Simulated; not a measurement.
# ZrCH3+ (quintet): correlated methods under varied settings

What do other methods and options give for ZrCH3+ (quintet) at this geometry, and how long do they take?

The runs use an electronic-structure code, Gaussian basis; the settings change from run to run.

12 further runs of the same task are left out: 3 that didn't finish, 9 set aside as unsound or not needed.

## 1. What is computed

The geometry is a PBE0/def2-TZVP stationary point (not a proven minimum). No spin-orbit coupling is included. Elements past krypton take def2 core potentials.

5 atoms, charge 1, spin multiplicity 5.

Atoms are counted from 1 here; the program's logs count them from 0.

Bond lengths: Zr1–C2 2.516 Å, C2–H3 1.089 Å, C2–H4 1.089 Å, C2–H5 1.089 Å. Angles: Zr1–C2–H3 96.2°, Zr1–C2–H4 96.2°, Zr1–C2–H5 96.2°, H3–C2–H4 118.8°, H3–C2–H5 118.8°, H4–C2–H5 118.8°.

Coordinates:

```
Zr   -0.3594   -0.0006   -0.0013
C     2.1570    0.0039    0.0078
H     2.2768   -1.0789    0.0145
H     2.2705    0.5510    0.9430
H     2.2773    0.5402   -0.9328
```

## 2. CCSD on ROHF/def2-SVP

in.yaml

```yaml
crystal:
  periodic: [false, false, false]
  atoms:
    - {symbol: Zr, position_ang: [-0.359400, -0.000644, -0.001303]}
    - {symbol: C, position_ang: [2.157000, 0.003864, 0.007818]}
    - {symbol: H, position_ang: [2.276785, -1.078924, 0.014507]}
    - {symbol: H, position_ang: [2.270499, 0.550991, 0.943015]}
    - {symbol: H, position_ang: [2.277318, 0.540158, -0.932785]}
basis:
  gaussian: {orbitals: def2-SVP}
total_charge: 1
magnetization: {spin_polarized: false, initial_magnetization: 4}
correlation: {method: ccsd, electrons: outside_noble_gas}
```

Command:

```console
$ dft run in.yaml --threads 1 --pin off --events-out ev --progress --plain --max-ram 2393MiB
```

Log:

```text
Functional definition: HF
  name "HF"
  cite "Fock, Z. Phys. 61, 126 (1930) doi:10.1007/BF01340294"
  parent pbe
  exchange = exact_x
  correlation = 0
639 factors; integrals over basis functions are off by at most 5.4e-4 eV
mean field evaluation 1: about -2330.8890 eV, gradient 2.6e1 eV
mean field evaluation 2: about -2330.8937 eV, gradient 2.6e1 eV
mean field evaluation 4: about -2333.7151 eV, gradient 1.8e0 eV
mean field evaluation 8: about -2333.7827 eV, gradient 6.2e-1 eV
mean field evaluation 16: about -2334.1569 eV, gradient 7.2e-3 eV
mean field evaluation 32: about -2330.8878 eV, gradient 2.6e1 eV
mean field evaluation 64: about -2333.7773 eV, gradient 6.0e-1 eV
mean field evaluation 96: about -2334.1568 eV, gradient 1.6e-2 eV
mean field evaluation 128: about -2334.0180 eV, gradient 3.3e-6 eV
mean field evaluation 160: about -2334.1590 eV, gradient 4.3e-3 eV
mean field evaluation 192: about -2334.1508 eV, gradient 1.6e-1 eV
mean field evaluation 224: about -2334.1566 eV, gradient 3.7e-2 eV
mean field evaluation 256: about -2334.0988 eV, gradient 2.5e-6 eV
mean field evaluation 288: about -2334.1247 eV, gradient 3.6e0 eV
mean field evaluation 320: about -2333.0894 eV, gradient 1.6e0 eV
mean field evaluation 352: about -2334.0711 eV, gradient 2.6e0 eV
mean field evaluation 384: about -2333.9964 eV, gradient 4.6e-3 eV
mean field evaluation 416: about -2333.5903 eV, gradient 3.1e-1 eV
mean field evaluation 448: about -2333.6542 eV, gradient 6.7e-1 eV
mean field evaluation 480: about -2333.6077 eV, gradient 7.4e-2 eV
mean field evaluation 512: about -2333.6431 eV, gradient 6.7e-1 eV
mean field evaluation 544: about -2332.8320 eV, gradient 4.9e0 eV
mean field evaluation 576: about -2330.9492 eV, gradient 2.9e0 eV
mean field evaluation 608: about -2330.7019 eV, gradient 1.6e0 eV
mean field evaluation 640: about -2330.8130 eV, gradient 2.0e0 eV
mean field evaluation 672: about -2333.6077 eV, gradient 7.4e-2 eV
mean field evaluation 704: about -2333.6077 eV, gradient 6.8e-3 eV
mean field evaluation 736: about -2333.6101 eV, gradient 9.8e-2 eV
mean field evaluation 768: about -2333.9964 eV, gradient 6.8e-3 eV
mean field evaluation 800: about -2334.0141 eV, gradient 2.2e-1 eV
mean field evaluation 832: about -2333.9948 eV, gradient 1.7e-2 eV
mean field evaluation 864: about -2333.1806 eV, gradient 7.1e-1 eV
mean field evaluation 896: about -2333.1136 eV, gradient 1.8e-1 eV
mean field evaluation 928: about -2333.1554 eV, gradient 2.1e-1 eV
mean field evaluation 960: about -2333.1561 eV, gradient 1.4e-1 eV
mean field evaluation 992: about -2332.8843 eV, gradient 2.1e0 eV
mean field evaluation 1024: about -2332.0152 eV, gradient 5.5e0 eV
mean field evaluation 1056: about -2330.4112 eV, gradient 8.3e-1 eV
mean field evaluation 1088: about -2333.6709 eV, gradient 9.2e-2 eV
mean field evaluation 1120: about -2334.0138 eV, gradient 3.1e-1 eV
mean field evaluation 1152: about -2333.9948 eV, gradient 1.1e-1 eV
mean field evaluation 1184: about -2333.9948 eV, gradient 1.9e-2 eV
mean field evaluation 1216: about -2332.0894 eV, gradient 1.4e1 eV
mean field evaluation 1248: about -2334.0218 eV, gradient 4.9e-1 eV
mean field evaluation 1280: about -2333.6055 eV, gradient 2.3e-1 eV
mean field evaluation 1312: about -2333.6077 eV, gradient 1.5e-2 eV
mean field evaluation 1344: about -2333.6076 eV, gradient 4.2e-2 eV
mean field evaluation 1376: about -2330.1101 eV, gradient 4.4e0 eV
mean field evaluation 1408: about -2330.3769 eV, gradient 1.4e-1 eV
mean field evaluation 1440: about -2334.1562 eV, gradient 6.6e-2 eV
mean field evaluation 1472: about -2334.0126 eV, gradient 1.1e-1 eV
mean field -2334.15687356 eV, -85.7786829548 hartree, gradient 6.1e-6 eV, S^2 6.000000; 30 other end points of the search recorded, 0 dependent functions left out
mean field evaluation 1504: about -2333.9309 eV, gradient 4.6e-1 eV
mean field evaluation 1536: about -2334.3517 eV, gradient 8.1e-2 eV
mean field evaluation 1568: about -2334.3190 eV, gradient 1.2e0 eV
mean field evaluation 1600: about -2334.2827 eV, gradient 2.9e0 eV
mean field evaluation 1632: about -2334.3485 eV, gradient 8.4e-2 eV
mean field evaluation 1664: about -2333.2415 eV, gradient 3.0e0 eV
determinant -2334.15687356 eV, -85.7786829548 hartree, with singles and doubles -2338.86985842 eV, -85.9518819541 hartree
determinant -2334.09878935 eV, -85.7765483996 hartree, with singles and doubles -2338.80736123 eV, -85.9495852245 hartree
determinant -2334.01801808 eV, -85.7735801102 hartree, with singles and doubles -2338.75046120 eV, -85.9474941872 hartree
determinant -2334.01602798 eV, -85.7735069753 hartree, with singles and doubles -2338.74769835 eV, -85.9473926541 hartree
determinant -2333.99637399 eV, -85.7727847044 hartree, with singles and doubles -2338.75369131 eV, -85.9476128916 hartree
determinant -2333.99482827 eV, -85.7727279006 hartree, with singles and doubles -2338.75123537 eV, -85.9475226375 hartree
determinant -2333.70334677 eV, -85.7620161528 hartree, with singles and doubles -2338.54051039 eV, -85.9397786370 hartree
determinant -2333.67094119 eV, -85.7608252696 hartree, with singles and doubles -2338.54113936 eV, -85.9398017514 hartree
determinant -2333.60764368 eV, -85.7584991291 hartree, with singles and doubles -2338.32377177 eV, -85.9318136399 hartree
determinant -2333.60159622 eV, -85.7582768890 hartree, with singles and doubles -2338.43880904 eV, -85.9360411815 hartree
determinant -2333.15752528 eV, -85.7419575830 hartree, with singles and doubles -2337.76394132 eV, -85.9112402502 hartree
determinant -2331.88914854 eV, -85.6953455975 hartree, with singles and doubles -2336.71211645 eV, -85.8725863993 hartree
determinant -2334.15687356 eV, -85.7786829548 hartree, with singles and doubles -2338.87255041 eV, -85.9519808828 hartree
determinant -2334.09878935 eV, -85.7765483996 hartree, with singles and doubles -2338.81053009 eV, -85.9497016782 hartree
determinant -2334.01801808 eV, -85.7735801102 hartree, with singles and doubles -2338.77430696 eV, -85.9483705025 hartree
determinant -2334.01602798 eV, -85.7735069753 hartree, with singles and doubles -2338.78113336 eV, -85.9486213683 hartree
determinant -2333.99637399 eV, -85.7727847044 hartree, with singles and doubles -2338.77533982 eV, -85.9484084594 hartree
determinant -2333.99482827 eV, -85.7727279006 hartree, with singles and doubles -2338.78880065 eV, -85.9489031361 hartree
determinant -2333.70334677 eV, -85.7620161528 hartree, with singles and doubles -2338.62156870 eV, -85.9427574751 hartree
determinant -2333.67094119 eV, -85.7608252696 hartree, with singles and doubles -2338.59420690 eV, -85.9417519474 hartree
determinant -2333.60764368 eV, -85.7584991291 hartree, with singles and doubles -2338.32473584 eV, -85.9318490686 hartree
determinant -2333.60159622 eV, -85.7582768890 hartree, with singles and doubles -2338.49894116 eV, -85.9382509961 hartree
5 core orbitals not correlated: weight in the atoms' cores, before any rotation towards them, 0.998 or more for the frozen orbitals, at most 0.001 for the correlated occupied ones
reference -2334.15687356 eV, -85.7786829548 hartree; 7, 3 occupied and 48, 52 virtual orbitals, 639 factors
second order -3.94989111 eV of doubles, -0.05595553 eV of singles
cycle   1  -4.71567700 eV  change   -1.4e-7 eV  update   6.3e-6
Total energy: -2338.87255055 eV, -85.9519808881 hartree
```

It took 84 s on 1 thread of Arm Neoverse V2, shared host.

From the report: correlation -4.7157 eV; T1 0.016; largest double amplitude 0.05.

## 3. CCSD(T) on ROHF/def2-SVP

in.yaml: that of step 2 with these lines changed.

```diff
@@ -12,2 +12,4 @@
 magnetization: {spin_polarized: false, initial_magnetization: 4}
-correlation: {method: ccsd, electrons: outside_noble_gas}
+correlation: {method: ccsd_t, electrons: outside_noble_gas}
+scf: {lower_state_search: full}
+output: {forces: true}
```

The command is unchanged.

Log:

```text
Functional definition: HF
  name "HF"
  cite "Fock, Z. Phys. 61, 126 (1930) doi:10.1007/BF01340294"
  parent pbe
  exchange = exact_x
  correlation = 0
639 factors; integrals over basis functions are off by at most 5.4e-4 eV
mean field evaluation 1: about -2330.8890 eV, gradient 2.6e1 eV
mean field evaluation 2: about -2330.8937 eV, gradient 2.6e1 eV
mean field evaluation 4: about -2333.7151 eV, gradient 1.8e0 eV
mean field evaluation 8: about -2333.7827 eV, gradient 6.2e-1 eV
mean field evaluation 16: about -2334.1569 eV, gradient 7.2e-3 eV
mean field evaluation 32: about -2330.8878 eV, gradient 2.6e1 eV
mean field evaluation 64: about -2333.7773 eV, gradient 6.0e-1 eV
mean field evaluation 96: about -2334.1568 eV, gradient 1.6e-2 eV
mean field evaluation 128: about -2334.0180 eV, gradient 3.3e-6 eV
mean field evaluation 160: about -2334.1590 eV, gradient 4.3e-3 eV
mean field evaluation 192: about -2334.1508 eV, gradient 1.6e-1 eV
mean field evaluation 224: about -2334.1566 eV, gradient 3.7e-2 eV
mean field evaluation 256: about -2334.0988 eV, gradient 2.5e-6 eV
mean field evaluation 288: about -2334.1247 eV, gradient 3.6e0 eV
mean field evaluation 320: about -2333.0894 eV, gradient 1.6e0 eV
mean field evaluation 352: about -2260.7613 eV, gradient 6.3e1 eV
mean field evaluation 384: about -2220.2684 eV, gradient 8.3e1 eV
mean field evaluation 416: about -2333.9934 eV, gradient 6.7e-1 eV
mean field evaluation 448: about -2334.0180 eV, gradient 1.7e-6 eV
mean field evaluation 480: about -2334.0209 eV, gradient 2.1e-1 eV
mean field evaluation 512: about -2334.0450 eV, gradient 3.7e0 eV
mean field evaluation 544: about -2333.6892 eV, gradient 1.0e1 eV
mean field evaluation 576: about -2333.9964 eV, gradient 4.7e-3 eV
mean field evaluation 608: about -2333.5905 eV, gradient 3.1e-1 eV
mean field evaluation 640: about -2333.6763 eV, gradient 6.2e-1 eV
mean field evaluation 672: about -2333.6078 eV, gradient 1.4e-1 eV
mean field evaluation 704: about -2333.5772 eV, gradient 7.7e-1 eV
mean field evaluation 736: about -2332.8164 eV, gradient 4.9e0 eV
mean field evaluation 768: about -2330.4436 eV, gradient 3.6e0 eV
mean field evaluation 800: about -2330.6370 eV, gradient 1.6e0 eV
mean field evaluation 832: about -2330.5955 eV, gradient 1.4e0 eV
mean field evaluation 864: about -2333.6077 eV, gradient 7.4e-2 eV
mean field evaluation 896: about -2333.6077 eV, gradient 7.1e-3 eV
mean field evaluation 928: about -2333.6101 eV, gradient 9.9e-2 eV
mean field evaluation 960: about -2333.9963 eV, gradient 2.5e-2 eV
mean field evaluation 992: about -2334.0050 eV, gradient 3.7e-1 eV
mean field evaluation 1024: about -2333.9949 eV, gradient 3.5e-2 eV
mean field evaluation 1056: about -2333.1766 eV, gradient 7.2e-1 eV
mean field evaluation 1088: about -2333.1135 eV, gradient 1.8e-1 eV
mean field evaluation 1120: about -2333.1528 eV, gradient 4.0e-1 eV
mean field evaluation 1152: about -2333.1581 eV, gradient 1.7e-1 eV
mean field evaluation 1184: about -2332.5417 eV, gradient 2.9e0 eV
mean field evaluation 1216: about -2331.8218 eV, gradient 5.8e0 eV
mean field evaluation 1248: about -2330.3565 eV, gradient 2.0e0 eV
mean field evaluation 1280: about -2333.6710 eV, gradient 9.0e-2 eV
mean field evaluation 1312: about -2334.0229 eV, gradient 3.2e-1 eV
mean field evaluation 1344: about -2333.9925 eV, gradient 1.7e-1 eV
mean field evaluation 1376: about -2333.9948 eV, gradient 2.7e-2 eV
mean field evaluation 1408: about -2331.8742 eV, gradient 5.2e0 eV
mean field evaluation 1440: about -2333.9931 eV, gradient 1.6e0 eV
mean field evaluation 1472: about -2333.6088 eV, gradient 2.3e-1 eV
mean field evaluation 1504: about -2333.6077 eV, gradient 1.5e-2 eV
mean field evaluation 1536: about -2333.6074 eV, gradient 6.5e-2 eV
mean field evaluation 1568: about -2329.7625 eV, gradient 7.9e0 eV
mean field evaluation 1600: about -2330.3763 eV, gradient 1.1e-1 eV
mean field evaluation 1632: about -2334.1554 eV, gradient 9.5e-2 eV
mean field evaluation 1664: about -2333.9893 eV, gradient 1.0e-1 eV
mean field -2334.15687356 eV, -85.7786829548 hartree, gradient 6.1e-6 eV, S^2 6.000000; 37 other end points of the search recorded, 0 dependent functions left out
mean field evaluation 1696: about -2333.9010 eV, gradient 3.6e-1 eV
mean field evaluation 1728: about -2334.2744 eV, gradient 2.6e-1 eV
mean field evaluation 1760: about -2334.3206 eV, gradient 9.1e-2 eV
mean field evaluation 1792: about -2334.2936 eV, gradient 2.5e-1 eV
mean field evaluation 1824: about -2334.3612 eV, gradient 2.9e-2 eV
mean field evaluation 1856: about -2332.5422 eV, gradient 3.2e0 eV
determinant -2334.15687356 eV, -85.7786829548 hartree, with singles and doubles -2338.86985842 eV, -85.9518819541 hartree
determinant -2334.09878935 eV, -85.7765483996 hartree, with singles and doubles -2338.80736123 eV, -85.9495852245 hartree
determinant -2334.01801808 eV, -85.7735801102 hartree, with singles and doubles -2338.75046120 eV, -85.9474941872 hartree
determinant -2334.01602798 eV, -85.7735069753 hartree, with singles and doubles -2338.74769835 eV, -85.9473926541 hartree
determinant -2333.99637399 eV, -85.7727847044 hartree, with singles and doubles -2338.75369131 eV, -85.9476128916 hartree
determinant -2333.99482827 eV, -85.7727279006 hartree, with singles and doubles -2338.75123537 eV, -85.9475226375 hartree
determinant -2333.70334677 eV, -85.7620161528 hartree, with singles and doubles -2338.54051039 eV, -85.9397786370 hartree
determinant -2333.67094119 eV, -85.7608252696 hartree, with singles and doubles -2338.54113936 eV, -85.9398017514 hartree
determinant -2333.60764368 eV, -85.7584991291 hartree, with singles and doubles -2338.32377177 eV, -85.9318136399 hartree
determinant -2333.60159622 eV, -85.7582768890 hartree, with singles and doubles -2338.43880904 eV, -85.9360411815 hartree
determinant -2333.15752528 eV, -85.7419575830 hartree, with singles and doubles -2337.76394132 eV, -85.9112402502 hartree
determinant -2331.88914854 eV, -85.6953455975 hartree, with singles and doubles -2336.71211645 eV, -85.8725863993 hartree
determinant -2334.15687356 eV, -85.7786829548 hartree, with singles and doubles -2338.87255041 eV, -85.9519808828 hartree
determinant -2334.09878935 eV, -85.7765483996 hartree, with singles and doubles -2338.81053009 eV, -85.9497016782 hartree
determinant -2334.01801808 eV, -85.7735801102 hartree, with singles and doubles -2338.77430696 eV, -85.9483705025 hartree
determinant -2334.01602798 eV, -85.7735069753 hartree, with singles and doubles -2338.78113336 eV, -85.9486213683 hartree
determinant -2333.99637399 eV, -85.7727847044 hartree, with singles and doubles -2338.77533982 eV, -85.9484084594 hartree
determinant -2333.99482827 eV, -85.7727279006 hartree, with singles and doubles -2338.78880065 eV, -85.9489031361 hartree
determinant -2333.70334677 eV, -85.7620161528 hartree, with singles and doubles -2338.62156870 eV, -85.9427574751 hartree
determinant -2333.67094119 eV, -85.7608252696 hartree, with singles and doubles -2338.59420690 eV, -85.9417519474 hartree
determinant -2333.60764368 eV, -85.7584991291 hartree, with singles and doubles -2338.32473584 eV, -85.9318490686 hartree
determinant -2333.60159622 eV, -85.7582768890 hartree, with singles and doubles -2338.49894116 eV, -85.9382509961 hartree
5 core orbitals not correlated: weight in the atoms' cores, before any rotation towards them, 0.998 or more for the frozen orbitals, at most 0.001 for the correlated occupied ones
reference -2334.15687356 eV, -85.7786829548 hartree; 7, 3 occupied and 48, 52 virtual orbitals, 639 factors
second order -3.94989111 eV of doubles, -0.05595553 eV of singles
cycle   1  -4.71567697 eV  change   -1.1e-7 eV  update   6.3e-6
cycle   2  -4.71567491 eV  change    2.1e-6 eV  update   5.8e-6
cycle   3  -4.71567211 eV  change    2.8e-6 eV  update   4.8e-6
cycle   4  -4.71567057 eV  change    1.5e-6 eV  update   3.6e-6
cycle   5  -4.71567156 eV  change   -9.8e-7 eV  update   2.8e-6
cycle   6  -4.71567106 eV  change    4.9e-7 eV  update   2.2e-6
cycle   7  -4.71566928 eV  change    1.8e-6 eV  update   1.9e-6
cycle   8  -4.71566976 eV  change   -4.9e-7 eV  update   1.6e-6
cycle   9  -4.71567045 eV  change   -6.9e-7 eV  update   1.3e-6
cycle  10  -4.71567007 eV  change    3.8e-7 eV  update   1.0e-6
cycle  11  -4.71566898 eV  change    1.1e-6 eV  update   7.6e-7
cycle  12  -4.71566871 eV  change    2.7e-7 eV  update   3.4e-7
cycle  13  -4.71566885 eV  change   -1.4e-7 eV  update   1.4e-7
cycle  14  -4.71566885 eV  change   -1.4e-9 eV  update   7.9e-8
cycle  15  -4.71566883 eV  change    2.4e-8 eV  update   4.8e-8
cycle  16  -4.71566883 eV  change    1.7e-9 eV  update   3.5e-8
cycle  17  -4.71566883 eV  change    1.7e-9 eV  update   2.6e-8
cycle  18  -4.71566881 eV  change    1.2e-8 eV  update   1.7e-8
cycle  19  -4.71566882 eV  change   -7.2e-9 eV  update   1.4e-8
perturbative correction -0.09442475 eV, -0.0034700455 hartree
the calculation of the forces begins
the multipliers restart with 30 DIIS vectors
mean field evaluation 1888: about -2334.1569 eV, gradient 6.1e-6 eV
Total energy: -2338.96696713 eV, -85.9554506331 hartree
Atom 0 at    -0.359400    -0.000644    -0.001303 Å, force    -0.316396    -0.000567    -0.001147 eV/Å
Atom 1 at     2.157000     0.003864     0.007818 Å, force     0.106837     0.000182     0.000387 eV/Å
Atom 2 at     2.276785    -1.078924     0.014507 Å, force     0.070428    -0.325319     0.002135 eV/Å
Atom 3 at     2.270499     0.550991     0.943015 Å, force     0.068541     0.164480     0.281160 eV/Å
Atom 4 at     2.277318     0.540158    -0.932785 Å, force     0.070590     0.161224    -0.282535 eV/Å
Dipole moment:     0.064918     0.000116     0.000235 e Å
```

Wall time 2.1 min (1 thread of Arm Neoverse V2, shared host); peak memory 0.34 GiB.

From the report: correlation -4.8101 eV; T1 0.016; largest double amplitude 0.05.

(Continued in part 2 of 2.)
